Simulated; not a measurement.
# MgW: from a guess to a relaxed structure, part 2 of 2

Where does this trial cell of MgW go when cell and atoms are let free?

DFT PBE, scalar-relativistic, plane waves, PAW. The steps go on from the part before.

## 4. Changing settings: occupations.method tetrahedron_uncorrected, width left out

input.yaml

```yaml
crystal:
  lattice:
    - [0.0, 3.2360327536, 3.2360327536]
    - [3.2360327536, 0.0, 3.2360327536]
    - [3.2360327536, 3.2360327536, 0.0]
  atoms:
    - { symbol: Mg, position: [0.0, 0.0, 0.0] }
    - { symbol: Mg, position: [0.25, 0.25, 0.25] }
    - { symbol: W, position: [0.5, 0.5, 0.5] }
    - { symbol: W, position: [0.75, 0.75, 0.75] }
basis:
  ecutwfc: 420
kpoints:
  mp_grid: { grid: [12, 12, 12] }
hamiltonian:
  xc: pbe
scf:
  occupations: { method: tetrahedron_uncorrected }
output:
  forces: true
  eigenvalues: true
  stress: true
```

Started as:

```
$ dft run input.yaml --threads 1 --pin off --max-ram 2048MiB --backend cpu --events-out ev --progress --plain --runs-dir out
```

Output (excerpt; [...] marks lines left out):

```text
Warning: RAYON_NUM_THREADS=1 ignored (pool sized by the plan → 1); use --threads N
[...]
Pseudopotentials: kind: paw
Pseudopotential: Mg, paw, valence charge 10, recommended cutoff 420 eV (normal), Mg.paw
Pseudopotential: W, paw, valence charge 14, recommended cutoff 420 eV (normal), W.paw
Functional definition: PBE
[...]
Crystal: 4 atoms, lattice volume = 67.775 Å³
Basis set: ecut = 420 eV, 1363 PW (Γ), exchange–correlation on 64×64×64 points (8 copies of the dense FFT grid, shifted against one another)
Bands: 29, of which v1, the nominal top of the filled ones, is band 24 counted from 1 (23 counted from 0)
Symmetry: 48 space group operations
Space group: Fd-3m (ITA 227), of the structure as read, at distance tolerance 4.1e-5 Å
k-points: 72 of 1728
[...]
SCF iter   1: F=—  HF=-24615.370822 eV  |F-HF|=—  |Δ(HF+E_count)|=         —  Δρ=3.31e-3  dr2=3.74e-3  ethr=1.77e-3  ⟨swp⟩=5.9  Hψ=8037  notcnv=0
[...]
SCF iter   6: F=-24615.371360 eV  HF=-24615.371360 eV  |F-HF|=2.07e-9  |Δ(HF+E_count)|=   1.58e-7  Δρ=5.81e-6  dr2=1.46e-8  ethr=2.08e-10  ⟨swp⟩=5.4  Hψ=7336  notcnv=0
[...]
SCF converged after 6 iterations
Free energy (F): -24615.371360 eV
[...]
E sigma→0 (E₀):  -24615.371360 eV
Entropy (-TS):   -0.000060 eV (-0.015 meV/atom)
Fermi energy:    13.812420 eV
[...]
--- Forces (eV/Å), atoms counted from 1 ---
  atom   1  Mg     0.00000000    -0.00000000     0.00000000
  atom   2  Mg     0.00000000     0.00000000     0.00000000
  atom   3  W      0.00000000    -0.00000000    -0.00000000
  atom   4  W      0.00000000    -0.00000000     0.00000000
[...]
--- Stress (GPa, compression-positive) ---
        0.085646       0.000000      -0.000000
        0.000000       0.085646       0.000000
       -0.000000       0.000000       0.085646
  P = ⅓ Tr σ = 0.0856 GPa (0.856 kbar)
--- Band table (eV; the first three rows and the last of 72) ---
[...]
```

Run time: 4.4 s. Hardware: 1 thread of Intel Xeon Platinum 8488C (Sapphire Rapids), shared host; peak memory 0.45 GiB.

```csv
run,ending,energy change,pressure (GPa),gap (eV),force (eV/Å),cycles,time
step 3,converged,0,0.0,0.00,0.00,-,22 s
variant,converged,+7.3 meV/atom (σ→0),0.1,0.00,0.00,6,4.4 s
```

Changing the smearing moves the energy by +7.3 meV/atom (σ→0 values).

## 5. Summary of results

What follows sums up all 2 parts. Changes of volume or cell count from the first structure of part 1.

| quantity | value |
| --- | --- |
| symmetry at the end (tolerance 0.05 Å) | space group Fd-3m (No. 227) |
| conventional cell | a = 6.472 Å, b = 6.472 Å, c = 6.472 Å, α = 90.00°, β = 90.00°, γ = 90.00° |
| volume | 16.94 Å³/atom |
| energy over the elements | +0.46 eV/atom |
| gap on the mesh | none (metal) |

In words: The space group Fd-3m (No. 227) is kept, and the volume per atom grows by 0.6 % from the first guess. The formation energy is positive, so the separate elements lie lower. No finished test with a distortion of lower symmetry is shown, so the end may be a saddle point. The runs treat W without spin-orbit coupling.
